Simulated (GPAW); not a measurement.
Runs of GPAW 26.7.0 on CrBr2. The structure is monoclinic, space group C2/m (No. 12). Conventional cell: a = 7.489 Å, b = 3.662 Å, c = 6.507 Å, α = 90.00°, β = 96.41°, γ = 90.00°. Br (site symmetry m) has 2 Cr at 2.55 Å as nearest neighbours. Cr (site symmetry 2/m) has 4 Br at 2.55 Å as nearest neighbours. The cell is a database's computed one.

```csv
task,level,potentials or basis,k mesh,cutoff (eV),smearing,ranks,maxiter,band path,band points,convergence,gap on the mesh (eV),pressure (GPa),moment (μB),largest force (eV/Å)
band structure,r2SCAN,"GPAW PAW data sets (gpaw-data 1.2.1), pw",5 × 5 × 3,600,fermi-dirac 0.05 eV,4,150,"GYFLI,I1ZF1,YX1,XGN,MG",80,-,1.07,-0.7,4.00,0.06
band structure,PBEsol,"PAW data sets generated in the run's folder for this functional, pw",5 × 5 × 3,600,fermi-dirac 0.05 eV,-,150,"GYFLI,I1ZF1,YX1,XGN,MG",80,-,0.46,-2.2,4.00,0.34
single point,LDA,"the program's PAW data sets (release 1.2.1) made for this functional, pw",7 × 7 × 4,450,fermi-dirac 0.05 eV,-,120,-,-,default,0.29,-4.2,4.00,0.56
band structure,LDA,"the program's PAW data sets (release 1.2.1) made for this functional, pw",5 × 5 × 3,600,fermi-dirac 0.05 eV,-,150,"GYFLI,I1ZF1,YX1,XGN,MG",80,-,0.35,-4.2,4.00,0.56
single point,PBEsol,"PAW data sets generated in the run's folder for this functional, pw",8 × 8 × 4,600,fermi-dirac 0.05 eV,-,150,-,-,-,(a),-2.2,4.00,(b)
dielectric tensor,LDA,"the program's PAW data sets (release 1.2.1) made for this functional, pw",7 × 7 × 4,450,fermi-dirac 0.001 eV,-,150,-,-,-,0.29,-,4.00,-
```

Alike in all rows: spin collinear, ferromagnetic start; cell as given.

Problem. Fill in the values left out.

Solution. (a) 0.36; (b) 0.35.

Caveats: the mesh misses the band edges, which the band path finds closer together (some runs); this functional lacks dispersion, which binds the layers, so the pressure and a relaxed spacing across them are unreliable (some runs); an odd mesh through Γ misses points on the zone boundary, where band edges often lie (some runs); the PAW data sets were made with another functional, which shifts forces and pressure a little (some runs); the cutoff is short for stress and forces, so pressures can be off by a GPa or more (some runs); the long-wavelength limit can be off by several per cent where d states take part (some runs); the gap is small at this level, which inflates the dielectric constant (some runs).

A k mesh can miss the band edges, and the runs leave out spin-orbit coupling on Br.

Not every run made on this cell is shown here.

Time and hardware: 6 timed runs behind this (inputs of 3 atoms) took 2.1 to 19 min of wall time each (median 5.1 min), on 1 to 4 threads or MPI ranks of various Arm Neoverse and Intel Xeon processors. Among them: LDA single point, 2.1 min on one thread; PBEsol single point, 2.6 min on one thread; r2SCAN band structure, 3.1 min on 4 MPI ranks; LDA band structure, 7.1 min on one thread; PBEsol band structure, 7.4 min on one thread. Each time covers all that its run computed. The hosts were shared with other jobs, which can slow a run.
